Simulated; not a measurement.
Program: an electronic-structure code.

Input file:

```yaml
crystal:
  lattice:
    - [0.0, 3.89, 3.89]
    - [3.89, 0.0, 3.89]
    - [3.89, 3.89, 0.0]
  atoms:
    - { symbol: Mg, position: [0.00591977, -0.03257052, 0.00510759] }
    - { symbol: O, position: [0.2482665, 0.20561636, 0.23930104] }
    - { symbol: Mg, position: [-0.02646765, 0.02136035, 0.48316058] }
    - { symbol: O, position: [0.28177728, 0.22148993, 0.77426769] }
    - { symbol: Mg, position: [0.00599615, 0.52066106, 0.00501132] }
    - { symbol: O, position: [0.24800312, 0.80593197, 0.23960636] }
    - { symbol: Mg, position: [-0.04932861, 0.42108664, 0.7061631] }
    - { symbol: O, position: [0.23425486, 0.78419412, 0.69659878] }
    - { symbol: Mg, position: [0.5172613, -0.00517831, -0.00801328] }
    - { symbol: O, position: [0.76777897, 0.2716397, 0.18810737] }
    - { symbol: Mg, position: [0.49652506, 0.02869021, 0.46991005] }
    - { symbol: O, position: [0.73877338, 0.24513088, 0.73543206] }
    - { symbol: Mg, position: [0.50694787, 0.5564817, -0.12069976] }
    - { symbol: O, position: [0.71928624, 0.76338262, 0.25298056] }
    - { symbol: Mg, position: [0.49645855, 0.50397172, 0.46999595] }
    - { symbol: O, position: [0.73894648, 0.77976052, 0.73528479] }
    - { symbol: P, position: [0.19555173, 0.51225015, 0.27907288], spin: 0.07 }
magnetization:
  spin_polarized: true
basis:
  ecutwfc: 420.0
kpoints:
  mp_grid: { grid: [2, 2, 2] }
hamiltonian:
  xc: lda
  pseudopotentials: { kind: paw, paw: { folder: soft_1 } }
scf:
  occupations: { method: gaussian, width: 0.02 }
  lower_state_search: "off"
  max_iter: 92
neb:
  images: 3
  f_tol: 0.05
  max_iterations: 8
  order_check: false
  final_atoms:
    - { symbol: Mg, position: [0.04921629, 0.07755467, 0.07830709] }
    - { symbol: O, position: [0.2322676, 0.22716085, 0.22772097] }
    - { symbol: Mg, position: [-0.00623491, -0.02167275, 0.53193071] }
    - { symbol: O, position: [0.26104326, 0.25359664, 0.7197064] }
    - { symbol: Mg, position: [-0.00615177, 0.53122333, -0.02119626] }
    - { symbol: O, position: [0.26113053, 0.71898718, 0.25445019] }
    - { symbol: Mg, position: [0.02640517, 0.47770852, 0.47812829] }
    - { symbol: O, position: [0.28022343, 0.73541672, 0.73622885] }
    - { symbol: Mg, position: [0.49283799, -0.05769567, -0.05684276] }
    - { symbol: O, position: [0.71805845, 0.27712045, 0.27803839] }
    - { symbol: Mg, position: [0.50338827, -0.00542214, 0.47082461] }
    - { symbol: O, position: [0.75194478, 0.2932355, 0.69361699] }
    - { symbol: Mg, position: [0.5034599, 0.47000959, -0.00449252] }
    - { symbol: O, position: [0.75152764, 0.69265283, 0.29396916] }
    - { symbol: Mg, position: [0.48260264, 0.5036486, 0.50477195] }
    - { symbol: O, position: [0.7656895, 0.71465171, 0.71529002] }
```

Run as:

```bash
$ dft run input.yaml --threads 2 --pin off --max-ram 5120MiB --backend cpu --events-out ev --progress --plain --runs-dir out
```

Problem. What does the program answer?

Solution. The program refused the input.

```
Error: invalid value for `neb.final_atoms`: lists 16 atoms but crystal.atoms has 17 — the final endpoint must contain the same atoms in the same order
```

Timing: the LDA path search behind this (17 atoms in its input) lasted 0.02 s of wall time on 2 threads of Arm Neoverse V2. The host was shared, so the time is rough. The program was a development build.
